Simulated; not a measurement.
## Nudged elastic band run: Si₁₂O₂₃, charge -2

Input file:

```yaml
crystal:
  lattice:
    - [-2.44575, 4.236163, 5.3885]
    - [4.8915, 0.0, 5.3885]
    - [4.8915, 8.472327, 0.0]
  atoms:
    - { symbol: Si, position: [0.11194718, 0.57122138, 0.9447259] }
    - { symbol: Si, position: [0.41939678, 0.87702083, 0.02420512] }
    - { symbol: Si, position: [0.01171062, -0.00977737, 0.24434474] }
    - { symbol: O, position: [0.32575007, 0.47380622, 0.98250576] }
    - { symbol: O, position: [0.93219361, 0.53430161, 0.09839547] }
    - { symbol: O, position: [0.93664377, 0.18910753, 0.30848288] }
    - { symbol: O, position: [0.18590911, 0.01616174, 0.09072494] }
    - { symbol: O, position: [0.56280694, 0.96984589, 0.07891927] }
    - { symbol: O, position: [0.60175885, 0.30475833, 0.1211634] }
    - { symbol: Si, position: [0.11241823, 0.56485953, 0.44286703] }
    - { symbol: Si, position: [0.38804646, 0.94831514, 0.53224016] }
    - { symbol: Si, position: [-0.01723234, 0.00101717, 0.75647898] }
    - { symbol: O, position: [0.32535108, 0.45255202, 0.48452792] }
    - { symbol: O, position: [0.93806046, 0.52658327, 0.59981449] }
    - { symbol: O, position: [0.93833778, 0.1919505, 0.82240062] }
    - { symbol: O, position: [0.14680531, 0.03476415, 0.59360598] }
    - { symbol: O, position: [0.51599685, 1.00422081, 0.61142973] }
    - { symbol: O, position: [0.5891251, 0.31467464, 0.64693416] }
    - { symbol: Si, position: [0.60085072, 0.07093133, 0.18686972] }
    - { symbol: Si, position: [0.90776715, 0.42835938, 0.27609579] }
    - { symbol: Si, position: [0.50885876, 0.497884, 0.51891311] }
    - { symbol: O, position: [0.82198476, 0.94694232, 0.21838649] }
    - { symbol: O, position: [0.43684296, 0.03950572, 0.35147642] }
    - { symbol: O, position: [0.42949412, 0.70448335, 0.57195918] }
    - { symbol: O, position: [0.68776463, 0.5294944, 0.36526792] }
    - { symbol: O, position: [0.07762921, 0.46400189, 0.33147231] }
    - { symbol: O, position: [0.08159868, 0.80665927, 0.38185436] }
    - { symbol: Si, position: [0.54101949, 0.08236317, 0.7498415] }
    - { symbol: Si, position: [0.90931205, 0.43349684, 0.78021331] }
    - { symbol: Si, position: [0.50106527, 0.53871177, 0.02236564] }
    - { symbol: O, position: [0.78783947, 0.96067592, 0.74119799] }
    - { symbol: O, position: [0.41240636, 0.64717251, 0.16761674] }
    - { symbol: O, position: [0.69193267, 0.53651799, 0.8650621] }
    - { symbol: O, position: [0.08726699, 0.47338296, 0.82654846] }
    - { symbol: O, position: [0.08621396, 0.81113868, 0.87417592] }
total_charge: -2
basis:
  ecutwfc: 420.0
kpoints:
  mp_grid: { grid: [2, 2, 2] }
hamiltonian:
  xc: pbe
  pseudopotentials: { kind: paw, paw: { folder: soft_1 } }
scf:
  occupations: { method: gaussian, width: 0.02 }
  lower_state_search: "off"
neb:
  images: 3
  f_tol: 0.03
  initial_path: idpp
  max_iterations: 80
  optimiser: lbfgs
  final_atoms:
    - { symbol: Si, position: [0.09737187, 0.56484369, 0.94309146] }
    - { symbol: Si, position: [0.4114327, 0.93222798, 0.05123406] }
    - { symbol: Si, position: [0.01821372, 0.03341383, 0.28820887] }
    - { symbol: O, position: [0.31870275, 0.45851915, 0.9653414] }
    - { symbol: O, position: [0.92537931, 0.5131482, 0.09766757] }
    - { symbol: O, position: [1.03524189, 0.22767047, 0.33082318] }
    - { symbol: O, position: [0.1568725, 0.01385346, 0.1238514] }
    - { symbol: O, position: [0.40478545, 1.00263862, -0.13694765] }
    - { symbol: O, position: [0.58134199, 0.27820699, 0.12351648] }
    - { symbol: Si, position: [0.09241603, 0.60281851, 0.44487328] }
    - { symbol: Si, position: [0.40139005, 0.91478669, 0.52348088] }
    - { symbol: Si, position: [-0.00518683, -0.00483801, 0.75759531] }
    - { symbol: O, position: [0.31000875, 0.45647596, 0.46427989] }
    - { symbol: O, position: [0.92064031, 0.52919132, 0.59454722] }
    - { symbol: O, position: [0.91845539, 0.1968118, 0.81594474] }
    - { symbol: O, position: [0.17498828, 0.02517803, 0.60616206] }
    - { symbol: O, position: [0.559124, 0.94696985, 0.59297467] }
    - { symbol: O, position: [0.55989278, 0.28596857, 0.6415318] }
    - { symbol: Si, position: [0.66920785, 0.01964403, 0.19402005] }
    - { symbol: Si, position: [0.91476365, 0.45763354, 0.27512011] }
    - { symbol: Si, position: [0.49438868, 0.47996751, 0.51177048] }
    - { symbol: O, position: [0.78400791, 1.07058899, 0.30771763] }
    - { symbol: O, position: [0.45090168, -0.00935745, 0.34589541] }
    - { symbol: O, position: [0.4178149, 0.67109685, 0.58263908] }
    - { symbol: O, position: [0.68084693, 0.50540533, 0.36545159] }
    - { symbol: O, position: [0.03609178, 0.58797475, 0.30348176] }
    - { symbol: O, position: [0.09379932, 0.83340629, 0.41942918] }
    - { symbol: Si, position: [0.57758663, 0.04428978, 0.71190823] }
    - { symbol: Si, position: [0.89119195, 0.43694739, 0.77490185] }
    - { symbol: Si, position: [0.49819483, 0.48717948, 0.01868392] }
    - { symbol: O, position: [0.80870079, 0.95079043, 0.72755337] }
    - { symbol: O, position: [0.42211736, 0.67677957, 0.09000878] }
    - { symbol: O, position: [0.67085441, 0.54163738, 0.85890759] }
    - { symbol: O, position: [0.0659065, 0.48159004, 0.81939589] }
    - { symbol: O, position: [0.07428704, 0.80507452, 0.88447149] }
  order_check: true
```

Command:

```bash
$ dft run input.yaml --threads 4 --pin off --max-ram 10240MiB --backend cpu --events-out ev --progress --plain --runs-dir out
```

Output, in part (warnings, iteration lines):

```
NEB end point (image 0): max|allowed force component| = 1.885e-2 eV/Å (the criterion of neb.relax_end_points is 1.000e-2)
NEB end point (image 4): max|allowed force component| = 1.279e-2 eV/Å (the criterion of neb.relax_end_points is 1.000e-2)
NEB iter   1: max|band force component| = 9.258e0 eV/Å  barrier→ = 5.7503 eV  barrier← = 5.4142 eV  Δτ_max = 0.1391 Å  (57 SCF iters)
NEB iter   2: max|band force component| = 4.992e0 eV/Å  barrier→ = 4.8856 eV  barrier← = 4.5494 eV  Δτ_max = 0.0590 Å  (28 SCF iters)
NEB iter   3: max|band force component| = 2.595e0 eV/Å  barrier→ = 4.2397 eV  barrier← = 3.9035 eV  Δτ_max = 0.1481 Å  (25 SCF iters)
NEB iter   4: max|band force component| = 1.584e0 eV/Å  barrier→ = 3.2590 eV  barrier← = 2.9229 eV  Δτ_max = 0.1347 Å  (27 SCF iters)
NEB iter   5: max|band force component| = 1.819e0 eV/Å  barrier→ = 2.6377 eV  barrier← = 2.3015 eV  Δτ_max = 0.0355 Å  (26 SCF iters)
NEB iter   6: max|band force component| = 1.328e0 eV/Å  barrier→ = 2.3895 eV  barrier← = 2.0533 eV  Δτ_max = 0.0629 Å  (23 SCF iters)
NEB iter   7: max|band force component| = 1.701e0 eV/Å  barrier→ = 2.1247 eV  barrier← = 1.7885 eV  Δτ_max = 0.0259 Å  (23 SCF iters)
NEB iter   8: max|band force component| = 1.493e0 eV/Å  barrier→ = 2.0089 eV  barrier← = 1.6727 eV  Δτ_max = 0.0722 Å  (21 SCF iters)
[... lines left out ...]
Error: NEB band did not converge after 80 iterations: max|band force component| = 2.47e0 eV/Å (threshold 3.0e-2); raise `neb.max_iterations` in a new run, which can start from the last band evaluated (`neb.initial_path`, with `crystal.atoms` and `neb.final_atoms` set to its first and last images), …
```

The run ended unconverged. The band didn't meet its force threshold, so its energies are provisional: the largest band force was still 2.47 eV/Å, and over the last iterations the top moved between 2.16 and 2.34 eV. Neighbouring images lie up to 2.0 Å apart, so the band is torn or far too coarse. Limits of this set-up: charged cell in a uniform background, uncorrected.

Final band (atoms are numbered from 1 in the order of the input):

```tsv
image	path coordinate (Å)	energy (eV)	Si2–Si30 (Å)	O8–Si19 (Å)	O8–Si28 (Å)
0	0.00	0.00	2.34	1.61	3.09
1	0.70	0.36	2.44	1.62	2.97
2	1.40	2.34	2.85	1.76	2.69
3	3.18	1.16	3.26	3.11	1.60
4	5.14	0.34	3.20	4.34	1.60
```

Run time: 31 min on 4 threads of Arm Neoverse V2, with other jobs on the host, peak memory 2.3 GiB.
